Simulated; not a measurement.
# Ga2ReSb3: one candidate of a structure search, part 3 of 4

Aim: relax a trial structure of Ga2ReSb3 and see where it ends.

DFT PBE, scalar-relativistic, plane waves, PAW. The steps go on from the part before.

### 5 Relaxation repeated from the relaxed cell

The input, input.yaml:

```yaml
crystal:
  lattice:
    - [6.1300555738, -3.0e-09, 0.0]
    - [-3.0650277843, 5.308783855, 0.0]
    - [0.0, 0.0, 4.9795911305]
  atoms:
    - { symbol: Ga, position: [0.6666666667, 0.3333333333, 0.0] }
    - { symbol: Ga, position: [0.3333333333, 0.6666666667, 0.0] }
    - { symbol: Re, position: [0.0, 0.0, 0.0], spin: 4.53 }
    - { symbol: Sb, position: [0.5, 0.5, 0.5] }
    - { symbol: Sb, position: [0.5, 0.0, 0.5] }
    - { symbol: Sb, position: [0.0, 0.5, 0.5] }
basis:
  ecutwfc: 420
kpoints:
  mp_grid: { grid: [6, 6, 8] }
hamiltonian:
  xc: pbe
scf:
  occupations: { method: gaussian, width: 0.1 }
output:
  forces: true
  stress: true
  eigenvalues: true
  populations: true
magnetization:
  spin_polarized: true
relax:
  adjacent_minimum: "off"
  f_tol: 0.01
  max_steps: 80
  cell: { stress_tol: 0.05 }
```

Command:

```
$ dft run input.yaml --threads 1 --pin off --max-ram 2048MiB --backend cpu --events-out ev --progress --plain --runs-dir out
```

What it wrote:

```text
Warning: RAYON_NUM_THREADS=1 ignored (pool sized by the plan → 1); use --threads N
Engine: dft, aarch64-unknown-linux-gnu
Pseudopotentials: kind: paw
Pseudopotential: Ga, paw, valence charge 13, recommended cutoff 420 eV (normal), Ga.paw
Pseudopotential: Re, paw, valence charge 15, recommended cutoff 420 eV (normal), Re.paw
Pseudopotential: Sb, paw, valence charge 15, recommended cutoff 420 eV (normal), Sb.paw
Functional definition: PBE
  parameter kappa = 0.804
  parameter beta = 0.06672455060314922
  exchange = pbe_x(kappa = kappa, mu = beta*pi^2/3)
  correlation = pbe_c(beta = beta)
Crystal: 6 atoms, lattice volume = 162.052 Å³
Basis set: ecut = 420 eV, 3167 PW (Γ), exchange–correlation on 90×90×72 points (8 copies of the dense FFT grid, shifted against one another)
Bands: 55, of which v1, the nominal top of the filled ones, is band 43 counted from 1 (42 counted from 0)
Symmetry: 24 space group operations
Space group: P6/mmm (ITA 191), of the structure as read, at distance tolerance 5.5e-5 Å
Magnetic group: BNS 191.233 (UNI 1463), of the structure as read, at distance tolerance 5.5e-5 Å
k-points: 35 of 288
Non-local potential: Ga, projectors of the file, l = 0: 2, l = 1: 2, l = 2: 3, l = 3: 1
Non-local potential: Re, projectors of the file, l = 0: 3, l = 1: 2, l = 2: 2, l = 3: 1
Non-local potential: Sb, projectors of the file, l = 0: 2, l = 1: 2, l = 2: 2, l = 3: 2
PAW form: soft (Blöchl's): semilocal exchange-correlation on the pseudo side does not see the compensation charge
PAW one-centre angular grid: Ga, 590 points (default); XC on 64 Gauss nodes
PAW one-centre angular grid: Re, 590 points (default); XC on 64 Gauss nodes
PAW one-centre angular grid: Sb, 590 points (default); XC on 64 Gauss nodes
Initial density: superposition of atomic densities (chi_scale 0.1, normalization cell)
Starting moments: Σ|m| = 4.53 μB on 1 of 6 sites
Initial wavefunctions: pseudopotential atomic-orbital guess
Functional: x = pbe(κ = 0.804, μ = 0.2195149727645171), c = pbe(β = 0.06672455060314922)
iter 1 solved again at ethr=4.31e-4 eV; its pass at ethr=3.10e-3 eV (dr2=3.71e-1 eV) is discarded
SCF iter   1: F=—  HF=-37880.460487 eV  |F-HF|=—  |Δ(HF+E_count)|=         —  Δρ=7.01e-3 (↑5.91e-3 ↓7.01e-3)  dr2=3.78e-1  dr2_m=1.01e-2  M=4.636 μB ∫|m|=4.700 μB  β_m=0.30  ethr=4.31e-4  ⟨swp⟩=1.0  Hψ=19484  notcnv=0
Mixer restart at iter 1: flushing history
preconditioner: auto → Kerker (q_TF=auto, 2.455 Å⁻¹)  [metal: Δε(μ)=0.041 eV  Ē_g=11.188 eV  σ=0.100 eV  W_gap=0.22  n_scr=44 (ndim 8)  ℏωp=20.2 eV  f_vac=0.003  D(μ)=3.08/eV (n_scr^D=20)]
spin=Collinear: Kerker preconditioning applied to the charge; magnetization (m = ρ↑ − ρ↓) channel mixes plain (no charge-response kernel on spin).
SCF iter   2: F=—  HF=-37880.449245 eV  |F-HF|=—  |Δ(HF+E_count)|=   1.12e-2  Δρ=5.54e-3 (↑4.62e-3 ↓5.54e-3)  dr2=2.33e-1  dr2_m=5.53e-3  M=4.623 μB ∫|m|=4.706 μB  β_m=0.65  ethr=4.31e-4  ⟨swp⟩=1.0  Hψ=3850  notcnv=0
SCF iter   3: F=—  HF=-37880.465781 eV  |F-HF|=—  |Δ(HF+E_count)|=         —  Δρ=1.51e-3 (↑1.15e-3 ↓1.51e-3)  dr2=1.92e-2  dr2_m=2.51e-4  M=4.568 μB ∫|m|=4.718 μB  β_m=0.65  ethr=2.71e-4  ⟨swp⟩=2.2  Hψ=5805  notcnv=0
Mixer restart at iter 3: flushing history
SCF iter   4: F=—  HF=-37880.467147 eV  |F-HF|=—  |Δ(HF+E_count)|=   1.37e-3  Δρ=1.02e-3 (↑8.39e-4 ↓1.02e-3)  dr2=8.47e-3  dr2_m=9.57e-5  M=4.567 μB ∫|m|=4.722 μB  β_m=0.64  ethr=2.24e-5  ⟨swp⟩=2.0  Hψ=5761  notcnv=0
SCF iter   5: F=—  HF=-37880.466414 eV  |F-HF|=—  |Δ(HF+E_count)|=   7.34e-4  Δρ=5.50e-4 (↑4.39e-4 ↓5.50e-4)  dr2=3.95e-3  dr2_m=3.25e-5  M=4.572 μB ∫|m|=4.726 μB  β_m=0.75  ethr=9.85e-6  ⟨swp⟩=2.0  Hψ=4860  notcnv=0
SCF iter   6: F=—  HF=-37880.465894 eV  |F-HF|=—  |Δ(HF+E_count)|=   5.19e-4  Δρ=2.63e-4 (↑1.76e-4 ↓2.63e-4)  dr2=9.84e-4  dr2_m=1.21e-5  M=4.583 μB ∫|m|=4.738 μB  β_m=0.88  ethr=4.59e-6  ⟨swp⟩=2.1  Hψ=5710  notcnv=0
SCF iter   7: F=—  HF=-37880.465884 eV  |F-HF|=—  |Δ(HF+E_count)|=   1.02e-5  Δρ=1.19e-4 (↑1.19e-4 ↓1.08e-4)  dr2=1.79e-4  dr2_m=1.71e-6  M=4.584 μB ∫|m|=4.737 μB  β_m=0.94  ethr=1.14e-6  ⟨swp⟩=2.0  Hψ=6721  notcnv=0
SCF iter   8: F=—  HF=-37880.465957 eV  |F-HF|=—  |Δ(HF+E_count)|=   7.28e-5  Δρ=4.78e-5 (↑3.67e-5 ↓4.78e-5)  dr2=1.81e-5  dr2_m=5.87e-7  M=4.583 μB ∫|m|=4.736 μB  β_m=0.97  ethr=2.09e-7  ⟨swp⟩=2.0  Hψ=6789  notcnv=0
SCF iter   9: F=—  HF=-37880.465965 eV  |F-HF|=—  |Δ(HF+E_count)|=   8.51e-6  Δρ=2.31e-5 (↑1.30e-5 ↓2.31e-5)  dr2=4.12e-6  dr2_m=9.90e-8  M=4.583 μB ∫|m|=4.735 μB  β_m=0.96  ethr=2.10e-8  ⟨swp⟩=3.0  Hψ=6530  notcnv=0
SCF iter  10: F=—  HF=-37880.465966 eV  |F-HF|=—  |Δ(HF+E_count)|=   8.39e-7  Δρ=4.94e-6 (↑4.94e-6 ↓4.61e-6)  dr2=2.29e-7  dr2_m=3.92e-9  M=4.583 μB ∫|m|=4.736 μB  β_m=0.98  ethr=4.79e-9  ⟨swp⟩=2.1  Hψ=4947  notcnv=0
SCF iter  11: F=—  HF=-37880.465966 eV  |F-HF|=—  |Δ(HF+E_count)|=   1.90e-7  Δρ=3.80e-6 (↑1.87e-6 ↓3.80e-6)  dr2=1.10e-7  dr2_m=2.59e-9  M=4.583 μB ∫|m|=4.736 μB  β_m=0.99  ethr=2.67e-10  ⟨swp⟩=2.1  Hψ=6593  notcnv=0
SCF iter  12: F=-37880.465966 eV  HF=-37880.465966 eV  |F-HF|=1.46e-9  |Δ(HF+E_count)|=   8.10e-9  Δρ=6.14e-7 (↑4.60e-7 ↓6.14e-7)  dr2=2.97e-9  dr2_m=3.15e-11  M=4.583 μB ∫|m|=4.736 μB  ethr=1.16e-10  ⟨swp⟩=5.9  Hψ=11939  notcnv=0
the search or the solves at the SCF's close seem to have found levels that the self-consistency loop had missed (the run counts 1). By its estimate they hold under 1e-12 electrons; where the run keeps them, the occupations were computed again with them
SCF 1 converged in 12 iterations: F = -37880.465966 eV  dr2 = 2.97e-9
relax step   1: F+E_penalty+E_count = -37880.46596631 eV  Δ(F+E_penalty+E_count) = +0.000e0 eV  max|allowed force component| = 6.476e-17 eV/Å  Δτ_max = 0.0000 Å  P = -0.015 GPa  Ω = 162.052 Å³  (12 SCF iters, dr2 threshold 1.00e-7 eV, accepted)
Initial density: handed on by an earlier stage of this run
Starting moments: Σ|m| = 4.53 μB on 1 of 6 sites; this step starts from the density that it was given
Initial wavefunctions: pseudopotential atomic-orbital guess (no wavefunctions were taken with the density)
iter 1 solved again at ethr=1.28e-7 eV; its pass at ethr=3.10e-3 eV (dr2=1.10e-4 eV) is discarded
SCF iter   1: F=—  HF=-37880.465902 eV  |F-HF|=—  |Δ(HF+E_count)|=         —  Δρ=7.31e-7 (↑5.89e-7 ↓7.31e-7)  dr2=3.84e-9  dr2_m=3.76e-11  M=4.583 μB ∫|m|=4.736 μB  β_m=0.65  ethr=1.28e-7  ⟨swp⟩=3.5  Hψ=24965  notcnv=0
eigensolver tolerance schedule: the retry pair's looser diagonalisation over-reported the residual by 28685.48 of it (diagonalisation noise at an unbounded share of the residual, at the tolerance the schedule requests for it); recorded, not acted on — ethr = c·dr2/N_el stays at c = 1.0e-1
preconditioner: auto → Kerker (q_TF=auto, 2.192 Å⁻¹)  [metal: Δε(μ)=0.008 eV  Ē_g=11.323 eV  σ=0.100 eV  W_gap=0.05  n_scr=26 (ndim 8)  ℏωp=20.2 eV  f_vac=0.004  D(μ)=3.10/eV (n_scr^D=20)]
spin=Collinear: Kerker preconditioning applied to the charge; magnetization (m = ρ↑ − ρ↓) channel mixes plain (no charge-response kernel on spin).
SCF iter   2: F=—  HF=-37880.465966 eV  |F-HF|=—  |Δ(HF+E_count)|=   6.43e-5  Δρ=5.21e-7 (↑4.40e-7 ↓5.21e-7)  dr2=1.42e-9  dr2_m=1.43e-11  M=4.583 μB ∫|m|=4.736 μB  β_m=0.51  ethr=4.46e-12  ⟨swp⟩=3.5  Hψ=9870  notcnv=0
SCF iter   3: F=—  HF=-37880.465966 eV  |F-HF|=—  |Δ(HF+E_count)|=  3.06e-10  Δρ=3.19e-7 (↑2.49e-7 ↓3.19e-7)  dr2=6.35e-10  dr2_m=7.77e-12  M=4.583 μB ∫|m|=4.736 μB  β_m=0.75  ethr=1.65e-12  ⟨swp⟩=2.7  Hψ=6529  notcnv=0
SCF iter   4: F=—  HF=-37880.465966 eV  |F-HF|=—  |Δ(HF+E_count)|=  7.42e-10  Δρ=1.62e-7 (↑1.39e-7 ↓1.62e-7)  dr2=9.90e-11  dr2_m=1.99e-12  M=4.583 μB ∫|m|=4.736 μB  β_m=0.71  ethr=1.00e-12  ⟨swp⟩=2.1  Hψ=6590  notcnv=0
SCF iter   5: F=—  HF=-37880.465966 eV  |F-HF|=—  |Δ(HF+E_count)|=  1.46e-11  Δρ=1.06e-7 (↑8.29e-8 ↓1.06e-7)  dr2=5.04e-11  dr2_m=1.32e-12  M=4.583 μB ∫|m|=4.736 μB  β_m=0.86  ethr=1.00e-12  ⟨swp⟩=1.0  Hψ=3851  notcnv=0
SCF iter   6: F=—  HF=-37880.465966 eV  |F-HF|=—  |Δ(HF+E_count)|=  1.46e-11  Δρ=5.80e-8 (↑3.59e-8 ↓5.80e-8)  dr2=2.43e-11  dr2_m=6.05e-13  M=4.583 μB ∫|m|=4.736 μB  β_m=0.93  ethr=1.00e-12  ⟨swp⟩=1.0  Hψ=3851  notcnv=0
SCF iter   7: F=-37880.465966 eV  HF=-37880.465966 eV  |F-HF|=3.64e-11  |Δ(HF+E_count)|=  1.46e-11  Δρ=6.81e-8 (↑3.79e-8 ↓6.81e-8)  dr2=4.55e-11  dr2_m=6.34e-13  M=4.583 μB ∫|m|=4.736 μB  ethr=1.00e-12  ⟨swp⟩=3.0  Hψ=11514  notcnv=0
SCF 2 converged in 7 iterations: F = -37880.465966 eV  dr2 = 4.55e-11
relax step   2: F+E_penalty+E_count = -37880.46596632 eV  Δ(F+E_penalty+E_count) = -1.332e-9 eV  max|allowed force component| = 4.626e-17 eV/Å  Δτ_max = 0.0000 Å  P = -0.015 GPa  Ω = 162.052 Å³  stress off target by 1.61e-2 GPa  SCF on the basis re-selected at this cell (its energy is not comparable with the rows above)  (7 SCF iters)
basis re-selected at this cell: Δ(F+E_penalty+E_count) = -1.332e-9 eV, ΔP = +0.000 GPa vs the last step (what re-selecting the basis moved, of the pressure what is left beyond the Pulay correction that the steps carried, after the strain that the cell walked since its last selection, with what the two solves' SCF thresholds leave and, on support functions, any second-order correction that the steps lacked; it is no measure of the basis error at this ecutwfc). This SCF's stress stands 1.61e-2 GPa from its target on what of the cell is left free (relax.cell.stress_tol is 5.00e-2 GPa) and its largest allowed force component is 4.63e-17 eV/Å (relax.f_tol is 1.00e-2 eV/Å): within both
SCF converged after 7 iterations
Magnetization: 4.5831 μB (45.2916 up, 40.7084 down)
Absolute magnetization: 4.7360 μB (∫|ρ↑−ρ↓|, with the PAW one-centre terms)
Spin contamination: 0.2817 ħ² per cell (⟨S²⟩ above its minimum at these occupations)
Per-site moments (μB) at R_I (Å): [(-0.004018543170032302, 1.2600201980825902), (-0.00401854317003234, 1.26002019808259), (4.1153690897874355, 1.459915559715414), (0.026427128593046464, 1.2600201980825902), (0.026427128593045968, 1.2600201980825902), (0.026427128593046367, 1.26002019808259)]
Free energy (F): -37880.465966 eV
Harris-Foulkes:  -37880.465966 eV  (|F-HF|=3.64e-11)
Internal energy: -37880.450481 eV  (E = F + TS)
E sigma→0 (E₀):  -37880.458223 eV
Entropy (-TS):   -0.015486 eV (-2.581 meV/atom)
Fermi energy:    9.593812 eV
--- Per-component energies (eV) ---
  E_band       = -871.389385
  E_kinetic    = 1379.118622
  E_local      = -10128.324725  (includes V_loc(G=0)·N_el)
  E_nonlocal   = 1986.572350
  E_hartree    = 4513.268698
  E_xc         = -951.389750
  E_vxc        = -700.283883  (∫ρ·V_xc dr)
  E_paw        = -26355.395065  (= ΣΔE_a)
  E_vpaw       = -2435.008642  (= ΣTr[D̂ρ^β])
  E_aug_tail   = -0.000340  (compensation charges beyond the density's cutoff)
  E_ewald      = -8324.300270
  E_smearing   = -0.015486  (= −TS)
  E_closure    = 0.000000  (closes the sum)
  Σ components = -37880.465966   (vs F -37880.465966, Δ=0.00e0)
--- Forces (eV/Å), atoms counted from 1 ---
  atom   1  Ga     0.00000000    -0.00000000     0.00000000
  atom   2  Ga     0.00000000     0.00000000     0.00000000
  atom   3  Re     0.00000000     0.00000000     0.00000000
  atom   4  Sb     0.00000000    -0.00000000     0.00000000
  atom   5  Sb     0.00000000     0.00000000     0.00000000
  atom   6  Sb     0.00000000     0.00000000     0.00000000
  max |Σ_I F_I| component: 5.78e-30 eV/Å
--- Stress (GPa, compression-positive) ---
       -0.016067      -0.000000       0.000000
       -0.000000      -0.016067       0.000000
        0.000000       0.000000      -0.012620
  P = ⅓ Tr σ = -0.0149 GPa (-0.149 kbar)
--- Band table (eV; the first three rows and the last of 70) ---
  k-point 0 ↑: bands = ["-71.3362", "-33.5159", "-33.4181", "-33.4181", "-19.6335", "-19.6037", "-19.6037", "-19.5525", "-19.4968", "-19.4968", "-19.4926", "-19.4670", "-19.4670", "-19.4558", "-19.4558", "-19.4432", "-19.4283", "-19.4283", "-19.3948", "-5.1624", "-5.1291", "-5.1291", "-5.1244", "-5.1043", "-5.1043", "-5.0981", "-5.0981", "-5.0794", "-5.0794", "-2.5131", "1.6582", "1.6582", "2.6078", "4.6650", "5.2721", "6.0026", "6.0026", "7.0859", "7.5474", "7.5474", "7.5991", "7.5991", "8.2004", "8.5377", "9.6597", "9.6597", "10.3490", "11.6786", "11.6786", "12.3010", "12.3010", "13.7045", "13.9682", "13.9682", "14.3012"]
  k-point 1 ↑: bands = ["-71.3362", "-33.5159", "-33.4181", "-33.4181", "-19.6335", "-19.6037", "-19.6037", "-19.5526", "-19.4968", "-19.4968", "-19.4925", "-19.4670", "-19.4670", "-19.4558", "-19.4558", "-19.4432", "-19.4282", "-19.4282", "-19.3948", "-5.1582", "-5.1304", "-5.1304", "-5.1220", "-5.1051", "-5.1051", "-5.0981", "-5.0981", "-5.0793", "-5.0793", "-2.4631", "1.7049", "1.7049", "2.6882", "3.5976", "5.9955", "5.9955", "6.4894", "7.2092", "7.3531", "7.3531", "7.5139", "7.6866", "7.6866", "8.5931", "9.3558", "9.3558", "11.2106", "11.9058", "11.9058", "12.3844", "12.3844", "13.3670", "13.7302", "14.0499", "14.0499"]
  k-point 2 ↑: bands = ["-71.3362", "-33.5160", "-33.4181", "-33.4181", "-19.6334", "-19.6037", "-19.6037", "-19.5529", "-19.4968", "-19.4968", "-19.4922", "-19.4670", "-19.4670", "-19.4559", "-19.4559", "-19.4432", "-19.4280", "-19.4280", "-19.3948", "-5.1482", "-5.1335", "-5.1335", "-5.1162", "-5.1070", "-5.1070", "-5.0979", "-5.0979", "-5.0790", "-5.0790", "-2.3293", "1.8258", "1.8258", "2.5292", "2.9184", "5.9784", "5.9784", "6.4657", "6.8704", "6.8704", "7.3239", "7.9380", "7.9380", "7.9921", "9.0228", "9.0426", "9.0426", "11.1044", "11.1044", "12.1168", "12.7748", "13.7911", "13.7911", "13.7944", "14.2956", "14.2956"]
  k-point 34 ↓: bands = ["-69.6149", "-31.1916", "-31.1703", "-31.1703", "-19.5660", "-19.5543", "-19.5543", "-19.5115", "-19.5115", "-19.4859", "-19.4859", "-19.4741", "-19.4689", "-19.4665", "-19.4534", "-19.4534", "-19.4519", "-19.4519", "-19.4480", "-5.1401", "-5.1237", "-5.1237", "-5.1193", "-5.1193", "-5.1170", "-5.1040", "-5.0871", "-5.0871", "-5.0648", "-0.8379", "-0.8379", "1.5645", "2.8406", "2.8406", "5.8791", "6.9517", "6.9517", "7.7426", "9.2526", "9.2526", "10.2407", "10.2561", "10.2561", "10.6320", "10.8570", "10.8570", "11.4129", "11.4129", "11.7320", "13.4698", "13.4698", "13.5860", "14.2901", "14.2901", "15.0956"]
--- Relaxed structure (1 steps of the walk, 1 accepted, 1 SCFs on fresh bases) ---
  F+E_penalty+E_count = -37880.46596632 eV   max|allowed force component| = 4.626e-17 eV/Å   (the final SCF, on the basis selected at the relaxed cell)
  cell:  # Å, volume = 162.0515 Å³
    - [6.130055573787764, -3.0011108956095673e-9, 0.0]
    - [-3.0650277842948435, 5.308783855011153, 0.0]
    - [0.0, 0.0, 4.9795911305]
  atoms:
    - { symbol: Ga, position: [0.6666666666666666, 0.3333333333333333, 0.0] }
    - { symbol: Ga, position: [0.3333333333333332, 0.6666666666666666, 0.0] }
    - { symbol: Re, position: [0.0, 0.0, 0.0] }
    - { symbol: Sb, position: [0.5, 0.5, 0.5] }
    - { symbol: Sb, position: [0.5, 0.0, 0.5] }
    - { symbol: Sb, position: [-2.7755575615628914e-17, 0.5, 0.5] }
--- Löwdin populations: 6 sites ---
  site symbol       q [e]    m [muB]
     0     Ga     13.4095    -0.0283
     1     Ga     13.4095    -0.0283
     2     Re     14.5321     4.5438
     3     Sb     14.7852     0.0269
     4     Sb     14.7852     0.0269
     5     Sb     14.7852     0.0269
  spilling = 0.003411 (of n_electrons = 86.000000)
```

Run time: 2.8 min. Hardware: 1 thread of Arm Neoverse N1, shared host; peak memory 0.76 GiB.

Step by step:

```
step  energy from step 1 (eV/cell)  largest force component (eV/Å)  pressure (GPa)  volume (Å³)
   1                        0.0000                          0.0000           -0.01       162.05
   2                        0.0000                          0.0000           -0.01       162.05
```

Step 1 is the start. Step 2 repeats the geometry before it on a plane-wave basis chosen anew for that cell, so its energy need not be comparable with the rows above.

|  | before | after | change |
| --- | --- | --- | --- |
| a (Å) | 6.130 | 6.130 | 0.0 % |
| b (Å) | 6.130 | 6.130 | 0.0 % |
| c (Å) | 4.980 | 4.980 | 0.0 % |
| volume (Å³/atom) | 27.01 | 27.01 | 0.0 % |
| shortest distance (Å) | 3.055 | 3.055 | 0.0 % |
| space group (0.01 Å) | P6/mmm | P6/mmm | same |

The run keeps the 24 symmetry operations of the start, so it could not have lowered the symmetry.

Per atom:

```csv
atom,moment in the atom's sphere (μB),Löwdin electrons
Ga1,0.00,13.41
Ga2,0.00,13.41
Re3,4.12,14.53
Sb4,0.03,14.79
Sb5,0.03,14.79
Sb6,0.03,14.79
```

The Löwdin counts miss 0.29 of the 86 electrons, which the atomic orbitals do not span, so they are no charges.

(Continued in part 4 of 4.)
